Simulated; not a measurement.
# C: a stacking-fault curve, part 2 of 4

Aim: for C, slide the crystal rigidly across a (1 1 1) plane.

DFT LDA, scalar-relativistic, plane waves, PAW. Earlier steps stand in the parts before.

### 5 f = 0.167

input.yaml

```yaml
crystal:
  lattice:
    - [1.7834, -1.7834, 0.0]
    - [1.7834, 0.0, -1.7834]
    - [7.72818556, 6.83630722, 6.83630722]
  atoms:
    - { symbol: C, position: [0.6215131933, 0.6215131933, 0.2708666667] }
    - { symbol: C, position: [-0.01737014, -0.01737014, 0.1042] }
    - { symbol: C, position: [0.2603965267, 0.2603965267, 0.4375333333] }
    - { symbol: C, position: [0.5381631933, 0.5381631933, 0.7708666667] }
    - { symbol: C, position: [0.89927986, 0.89927986, 0.6042] }
    - { symbol: C, position: [0.1770465267, 0.1770465267, 0.9375333333] }
    - { symbol: C, position: [0.6006756933, 0.6006756933, 0.3958666667] }
    - { symbol: C, position: [0.96179236, 0.96179236, 0.2292] }
    - { symbol: C, position: [0.2395590267, 0.2395590267, 0.5625333333] }
    - { symbol: C, position: [0.5173256933, 0.5173256933, 0.8958666667] }
    - { symbol: C, position: [-0.12155764, -0.12155764, 0.7292] }
    - { symbol: C, position: [0.3229090267, 0.3229090267, 0.0625333333] }
basis:
  ecutwfc: 420
kpoints:
  mp_grid: { grid: [10, 10, 2] }
hamiltonian:
  xc: lda
scf:
  occupations: { method: gaussian, width: 0.05 }
output:
  forces: true
  stress: true
  eigenvalues: true
```

Command:

```sh
$ dft run input.yaml --threads 2 --pin off --max-ram 5120MiB --backend cpu --events-out ev --progress --plain --runs-dir out
```

The log of the run (excerpt; [...] marks lines left out):

```text
Warning: RAYON_NUM_THREADS=2 ignored (pool sized by the plan → 2); use --threads N
[...]
Pseudopotentials: kind: paw
Pseudopotential: C, paw, valence charge 4, recommended cutoff 420 eV (normal), C.paw
Functional definition: SPW92
[...]
Crystal: 12 atoms, lattice volume = 68.066 Å³
Basis set: ecut = 420 eV, 1347 PW (Γ)
Bands: 36, of which v1, the nominal top of the filled ones, is band 24 counted from 1 (23 counted from 0)
Symmetry: 4 space group operations
[...]
  atom   5  C      0.03809995    -0.03034590    -0.03034590
  atom   6  C      3.08689654    -2.53820881    -2.53820881
  atom   7  C     -0.03809995     0.03034590     0.03034590
  atom   8  C     -0.31185839     0.37388726     0.37388726
[...]
--- Stress (GPa, compression-positive) ---
      -39.843693      -1.581179      -1.581179
       -1.581178       2.042604      15.736146
       -1.581178      15.736146       2.042604
  P = ⅓ Tr σ = -11.9195 GPa (-119.195 kbar)
--- Band table (eV; the first three rows and the last of 62) ---
[...]
```

Run time: 2.2 s. Hardware: 2 threads of Intel Xeon 6975P-C (Granite Rapids), shared host; peak memory 0.44 GiB.

### 6 The same system, input altered

Edit input.yaml of step 5 so:

```diff
@@ -28,3 +28,4 @@
   forces: true
+  eigenvalues: true
   stress: true
-  eigenvalues: true
+total_charge: -1
```

Command:

```sh
$ dft run input.yaml --threads 2 --pin off --max-ram 5120MiB --backend cpu --events-out ev --progress --plain --runs-dir out
```

The log of the run (excerpt; [...] marks lines left out):

```text
Warning: RAYON_NUM_THREADS=2 ignored (pool sized by the plan → 2); use --threads N
[...]
Pseudopotentials: kind: paw
Pseudopotential: C, paw, valence charge 4, recommended cutoff 420 eV (normal), C.paw
Functional definition: SPW92
[...]
Crystal: 12 atoms, lattice volume = 68.066 Å³
Basis set: ecut = 420 eV, 1347 PW (Γ)
Bands: 37, of which v1, the nominal top of the filled ones, is band 25 counted from 1 (24 counted from 0)
Symmetry: 4 space group operations
[...]
  atom   5  C     -0.09773386    -0.00189521    -0.00189521
  atom   6  C      0.61950436    -2.62158560    -2.62158560
  atom   7  C      0.09773386     0.00189521     0.00189521
  atom   8  C     -0.26329999     0.17149896     0.17149896
[...]
--- Stress (GPa, compression-positive) ---
      -28.435587       8.444835       8.444835
        8.444834      -7.548830      13.714060
        8.444834      13.714060      -7.548830
  P = ⅓ Tr σ = -14.5111 GPa (-145.111 kbar)
--- Band table (eV; the first three rows and the last of 62) ---
[...]
```

It took 2.7 s on 2 threads of Intel Xeon 6975P-C (Granite Rapids), shared host; peak memory 0.45 GiB.

### 7 Checking the result

The program finished normally. Convergence says nothing about whether the input makes sense.

In the input, total_charge is -1. The net charge is not the one intended, so the run treats another number of electrons.

The way back: delete total_charge (the default then holds).

| run | ending | energy change | pressure (GPa) | gap (eV) | force (eV/Å) | cycles | time |
| --- | --- | --- | --- | --- | --- | --- | --- |
| step 5 | converged | - | -11.9 | 2.51 | 4.73 | 6 | 2.2 s |
| altered | converged | not comparable | -14.5 | 0.00 | 3.76 | 9 | 2.7 s |

Total energies don't compare across a change of charge; the pressure goes from -11.9 to -14.5 GPa, the Fermi level moves into a band, so no gap parts filled from empty levels (it was 2.51 eV) and the largest force goes from 4.73 to 3.76 eV/Å. A charged periodic cell is neutralised by a uniform background, so its energy and pressure also depend on the cell's size.

### 8 At f = 0.333

input.yaml

```yaml
crystal:
  lattice:
    - [1.7834, -1.7834, 0.0]
    - [1.7834, 0.0, -1.7834]
    - [8.32241444, 6.53919278, 6.53919278]
  atoms:
    - { symbol: C, position: [0.5763868067, 0.5763868067, 0.2708666667] }
    - { symbol: C, position: [-0.03472986, -0.03472986, 0.1042] }
    - { symbol: C, position: [0.1875034733, 0.1875034733, 0.4375333333] }
    - { symbol: C, position: [0.4097368067, 0.4097368067, 0.7708666667] }
    - { symbol: C, position: [0.79862014, 0.79862014, 0.6042] }
    - { symbol: C, position: [0.0208534733, 0.0208534733, 0.9375333333] }
    - { symbol: C, position: [0.5347243067, 0.5347243067, 0.3958666667] }
    - { symbol: C, position: [0.92360764, 0.92360764, 0.2292] }
    - { symbol: C, position: [0.1458409733, 0.1458409733, 0.5625333333] }
    - { symbol: C, position: [0.3680743067, 0.3680743067, 0.8958666667] }
    - { symbol: C, position: [-0.24304236, -0.24304236, 0.7292] }
    - { symbol: C, position: [0.3124909733, 0.3124909733, 0.0625333333] }
basis:
  ecutwfc: 420
kpoints:
  mp_grid: { grid: [10, 10, 2] }
hamiltonian:
  xc: lda
scf:
  occupations: { method: gaussian, width: 0.05 }
output:
  forces: true
  stress: true
  eigenvalues: true
  write_density: true
  write_potential: true
  elf: true
  volumetric_format: npy
```

Command:

```sh
$ dft run input.yaml --threads 2 --pin off --max-ram 5120MiB --backend cpu --events-out ev --progress --plain --runs-dir out
```

The log of the run:

```text
Warning: RAYON_NUM_THREADS=2 ignored (pool sized by the plan → 2); use --threads N
Engine: dft, x86_64-unknown-linux-gnu
Pseudopotentials: kind: paw
Pseudopotential: C, paw, valence charge 4, recommended cutoff 420 eV (normal), C.paw
Functional definition: SPW92
  exchange = slater_x
  correlation = pw_c
Crystal: 12 atoms, lattice volume = 68.066 Å³
Basis set: ecut = 420 eV, 1331 PW (Γ)
Bands: 36, of which v1, the nominal top of the filled ones, is band 24 counted from 1 (23 counted from 0)
Symmetry: 4 space group operations
Space group: C2/m (ITA 12), of the structure as read, at distance tolerance 4.1e-5 Å
k-points: 62 of 200
Non-local potential: C, projectors of the file, l = 0: 2, l = 1: 2, l = 2: 1
PAW form: soft (Blöchl's): semilocal exchange-correlation on the pseudo side does not see the compensation charge
PAW frozen core: C, regenerated for the run's functional, and the local potential with it (the file was generated under x = pbe(κ = 0.804, μ = 0.2195149727645171), c = pbe(β = 0.06672455060314922))
PAW one-centre angular grid: C, 110 points (default); XC on 64 Gauss nodes
Initial density: superposition of atomic densities (neutral atoms: chi_scale 0, normalization atom), corrected by the library's trained network
Initial wavefunctions: pseudopotential atomic-orbital guess
Functional: x = slater, c = lda
SCF iter   1: F=—  HF=-2909.876829 eV  |F-HF|=—  |Δ(HF+E_count)|=         —  Δρ=1.41e-2  dr2=1.56e-1  ethr=1.77e-3  ⟨swp⟩=6.1  Hψ=9988  notcnv=0  defer=132
preconditioner: auto → none  [insulator: Δε(μ)=0.057 eV  Ē_g=16.367 eV  σ=0.050 eV  W_gap=0.54  n_scr=10 (ndim 8)  ℏωp=31.2 eV  f_vac=0.000  D(μ)=1.19/eV (n_scr^D=6)  ε∞_Penn≈4.6]
SCF iter   2: F=—  HF=-2909.845085 eV  |F-HF|=—  |Δ(HF+E_count)|=   3.17e-2  Δρ=5.75e-3  dr2=2.87e-2  ethr=3.26e-4  ⟨swp⟩=2.1  Hψ=3077  notcnv=0  defer=377
SCF iter   3: F=—  HF=-2909.839295 eV  |F-HF|=—  |Δ(HF+E_count)|=   5.79e-3  Δρ=1.62e-3  dr2=2.45e-3  ethr=5.97e-5  ⟨swp⟩=2.2  Hψ=2696  notcnv=0  defer=379
SCF iter   4: F=—  HF=-2909.838612 eV  |F-HF|=—  |Δ(HF+E_count)|=   6.83e-4  Δρ=3.67e-4  dr2=1.00e-4  ethr=5.09e-6  ⟨swp⟩=2.0  Hψ=2735  notcnv=0  defer=379
SCF iter   5: F=—  HF=-2909.838592 eV  |F-HF|=—  |Δ(HF+E_count)|=   2.03e-5  Δρ=1.17e-4  dr2=3.97e-6  ethr=2.09e-7  ⟨swp⟩=2.5  Hψ=2877  notcnv=0  defer=379
SCF iter   6: F=—  HF=-2909.838590 eV  |F-HF|=—  |Δ(HF+E_count)|=   1.71e-6  Δρ=1.43e-5  dr2=1.15e-7  ethr=8.28e-9  ⟨swp⟩=2.7  Hψ=3721  notcnv=0  defer=386
SCF iter   7: F=-2909.838590 eV  HF=-2909.838590 eV  |F-HF|=5.25e-9  |Δ(HF+E_count)|=   2.83e-8  Δρ=3.32e-6  dr2=7.11e-9  ethr=2.08e-10  ⟨swp⟩=15.5  Hψ=15133  notcnv=0
SCF 1 converged in 7 iterations: F = -2909.838590 eV  dr2 = 7.11e-9
SCF converged after 7 iterations
Free energy (F): -2909.838590 eV
Harris-Foulkes:  -2909.838590 eV  (|F-HF|=5.25e-9)
Internal energy: -2909.837104 eV  (E = F + TS)
E sigma→0 (E₀):  -2909.837847 eV
Entropy (-TS):   -0.001487 eV (-0.124 meV/atom)
Fermi energy:    13.504855 eV
--- Per-component energies (eV) ---
  E_band       = 206.751205
  E_kinetic    = 1105.782080
  E_local      = -732.402168  (includes V_loc(G=0)·N_el)
  E_nonlocal   = 333.669537
  E_hartree    = 155.126376
  E_xc         = -579.535695
  E_vxc        = -721.308420  (∫ρ·V_xc dr)
  E_paw        = -1100.219761  (= ΣΔE_a)
  E_vpaw       = -89.242445  (= ΣTr[D̂ρ^β])
  E_aug_tail   = 0.000122  (compensation charges beyond the density's cutoff)
  E_ewald      = -2093.011586
  E_core_change = 0.753990  (= ΣΔE_core)
  E_smearing   = -0.001487  (= −TS)
  E_closure    = 0.000000  (closes the sum)
  Σ components = -2909.838590   (vs F -2909.838590, Δ=0.00e0)
--- Forces (eV/Å), atoms counted from 1 ---
  atom   1  C     -0.16335949    -0.15850406    -0.15850406
  atom   2  C      0.20701558     0.20992519     0.20992519
  atom   3  C     -0.08444200    -0.07936957    -0.07936957
  atom   4  C     -0.64951596    -0.64514794    -0.64514794
  atom   5  C     -0.09313136    -0.08790098    -0.08790098
  atom   6  C     -3.20831499    -3.21060439    -3.21060439
  atom   7  C      0.09313136     0.08790098     0.08790098
  atom   8  C      0.64951596     0.64514794     0.64514794
  atom   9  C      0.08444200     0.07936957     0.07936957
  atom  10  C     -0.20701558    -0.20992519    -0.20992519
  atom  11  C      0.16335949     0.15850406     0.15850406
  atom  12  C      3.20831499     3.21060439     3.21060439
  max |Σ_I F_I| component: 4.44e-16 eV/Å
--- Stress (GPa, compression-positive) ---
       -4.878399      13.344372      13.344372
       13.344372      -4.840005      13.447050
       13.344372      13.447050      -4.840005
  P = ⅓ Tr σ = -4.8528 GPa (-48.528 kbar)
--- Band table (eV; the first three rows and the last of 62) ---
  k-point 0: bands = ["-8.2582", "-7.5379", "-7.4366", "-5.2732", "-5.1840", "-2.4282", "-0.1712", "3.7733", "4.0318", "9.3485", "9.9210", "10.3539", "10.3541", "10.4136", "10.4138", "11.3475", "11.3476", "11.3529", "11.3531", "12.7063", "12.7064", "12.8005", "12.8007", "13.8259", "18.3109", "18.8688", "18.8691", "19.5284", "19.6038", "19.6040", "19.9155", "19.9158", "20.7706", "20.8242", "21.1480", "21.1480"]
  k-point 1: bands = ["-8.0848", "-8.0460", "-6.5370", "-6.5328", "-3.6820", "-3.5916", "1.2511", "1.4702", "6.5336", "6.9183", "10.2550", "10.2552", "10.7042", "10.7044", "10.8193", "10.8194", "11.8464", "12.0009", "12.0009", "12.1436", "12.1438", "12.9144", "13.0516", "13.0517", "18.6732", "18.8851", "18.8851", "19.3536", "19.3541", "19.5564", "20.1274", "20.4520", "20.4521", "20.6446", "20.6448", "21.3751"]
  k-point 2: bands = ["-8.0115", "-7.3141", "-7.1706", "-5.0988", "-4.8832", "-2.2218", "0.0714", "3.8569", "4.3102", "9.0510", "9.2712", "9.5342", "9.5797", "9.7146", "10.1246", "10.2158", "10.3322", "10.8814", "11.1791", "11.5808", "11.8048", "12.0848", "12.7060", "13.7864", "17.9728", "18.7829", "19.2594", "19.3833", "19.9671", "19.9709", "20.3604", "20.7898", "20.9733", "21.1750", "21.3334", "21.3640"]
  k-point 61: bands = ["-2.7077", "-2.4339", "-2.3799", "-1.4479", "-1.3833", "-0.6650", "0.5656", "0.7679", "0.8778", "1.0513", "2.9561", "3.0042", "5.5005", "5.5782", "6.4197", "6.9244", "6.9552", "8.1735", "8.2029", "8.4504", "9.2208", "9.8555", "9.9546", "13.1957", "13.2784", "17.7182", "17.9552", "18.7422", "19.2656", "19.4907", "20.7497", "21.0838", "21.8934", "22.0879", "22.2978", "22.5282"]
```

Wall time 2.7 s (2 threads of Intel Xeon 6975P-C (Granite Rapids), shared host); peak memory 0.46 GiB.

Axes a, b and c in the maps are those of this run's conventional cell (a, b, c = 2.522, 2.522, 37.067 Å).

Density in a lattice plane of the grid's cell (edges 2.52 and 37.07 Å, at 0.000 of the third edge), which holds C.

Values in e/Å³, 12 rows by 6 columns:
```
0.15 0.30 0.92 1.58 0.92 0.30
1.63 0.96 0.31 0.15 0.31 0.95
0.15 0.30 0.91 1.56 0.91 0.30
0.71 0.53 0.34 0.28 0.34 0.53
1.72 1.57 0.92 0.71 0.92 1.57
0.12 0.16 0.30 0.41 0.30 0.16
1.71 1.57 0.92 0.71 0.92 1.58
0.09 0.14 0.34 0.48 0.34 0.14
1.69 1.56 0.91 0.70 0.91 1.56
0.13 0.17 0.31 0.42 0.31 0.17
1.72 1.57 0.92 0.71 0.92 1.57
0.68 0.52 0.33 0.28 0.33 0.52
```
Columns run along the first of these edges and rows up along the second, over one cell in 6 and 12 even steps from the bottom left corner. Atoms in the plane (fractional): C at (0.00, 0.42), C at (0.00, 0.03), C at (0.00, 0.81), C at (0.00, 0.59), C at (0.00, 0.20), C at (0.00, 0.98), C at (0.00, 0.47), C at (0.00, 0.08), C at (0.00, 0.85), C at (0.00, 0.63), C at (0.00, 0.24), C at (1.00, 0.69).

ELF in the same plane.

Ten even steps from '0' (0.00) to '9' (0.94):
```
112421
004640
156365
478587
028982
478587
356565
564146
003430
002420
973037
344444
016861
028982
178587
058585
016861
344444
972027
642224
```
Columns run along the first of these edges and rows up along the second, over one cell in 6 and 20 even steps from the bottom left corner. Atoms in the plane (fractional): C at (0.00, 0.42), C at (0.00, 0.03), C at (0.00, 0.81), C at (0.00, 0.59), C at (0.00, 0.20), C at (0.00, 0.98), C at (0.00, 0.47), C at (0.00, 0.08), C at (0.00, 0.85), C at (0.00, 0.63), C at (0.00, 0.24), C at (1.00, 0.69).

Both are smooth fields of the valence electrons: close to the nuclei they are not physical.

Outside the cores ELF peaks at 0.94 on the C–C line, 0.8 Å from C; 0.73 in the shell around C, 0.6 Å from C.

### 9 Point f = 0.500

input.yaml

```yaml
crystal:
  lattice:
    - [1.7834, -1.7834, 0.0]
    - [1.7834, 0.0, -1.7834]
    - [8.917, 6.2419, 6.2419]
  atoms:
    - { symbol: C, position: [0.5312333333, 0.5312333333, 0.2708666667] }
    - { symbol: C, position: [-0.0521, -0.0521, 0.1042] }
    - { symbol: C, position: [0.1145666667, 0.1145666667, 0.4375333333] }
    - { symbol: C, position: [0.2812333333, 0.2812333333, 0.7708666667] }
    - { symbol: C, position: [0.6979, 0.6979, 0.6042] }
    - { symbol: C, position: [-0.1354333333, -0.1354333333, 0.9375333333] }
    - { symbol: C, position: [0.4687333333, 0.4687333333, 0.3958666667] }
    - { symbol: C, position: [0.8854, 0.8854, 0.2292] }
    - { symbol: C, position: [0.0520666667, 0.0520666667, 0.5625333333] }
    - { symbol: C, position: [0.2187333333, 0.2187333333, 0.8958666667] }
    - { symbol: C, position: [-0.3646, -0.3646, 0.7292] }
    - { symbol: C, position: [0.3020666667, 0.3020666667, 0.0625333333] }
basis:
  ecutwfc: 420
kpoints:
  mp_grid: { grid: [10, 10, 2] }
hamiltonian:
  xc: lda
scf:
  occupations: { method: gaussian, width: 0.05 }
output:
  forces: true
  stress: true
  eigenvalues: true
```

Command:

```sh
$ dft run input.yaml --threads 2 --pin off --max-ram 5120MiB --backend cpu --events-out ev --progress --plain --runs-dir out
```

The log of the run (excerpt; [...] marks lines left out):

```text
[...]
SCF converged after 7 iterations
Free energy (F): -2911.844524 eV
[...]
E sigma→0 (E₀):  -2911.843875 eV
Entropy (-TS):   -0.001298 eV (-0.108 meV/atom)
Fermi energy:    13.537116 eV
[...]
--- Forces (eV/Å), atoms counted from 1 ---
  atom   1  C     -0.02207347    -0.07057934    -0.07057934
  atom   2  C      0.99421510    -0.28618246    -0.28618246
  atom   3  C     -0.03907300    -0.04152733    -0.04152733
[...]
  atom   5  C     -0.06602881    -0.04542926    -0.04542926
  atom   6  C     -2.06873981    -1.81040536    -1.81040536
  atom   7  C      0.06602881     0.04542926     0.04542926
  atom   8  C      0.59370525     0.14701693     0.14701693
[...]
--- Stress (GPa, compression-positive) ---
        4.392941      10.604582      10.604582
       10.604583     -18.222367       5.098905
       10.604583       5.098905     -18.222367
  P = ⅓ Tr σ = -10.6839 GPa (-106.839 kbar)
--- Band table (eV; the first three rows and the last of 62) ---
[...]
```

Wall time 2.5 s (2 threads of Intel Xeon 6975P-C (Granite Rapids), shared host); peak memory 0.45 GiB.

(Continued in part 3 of 4.)
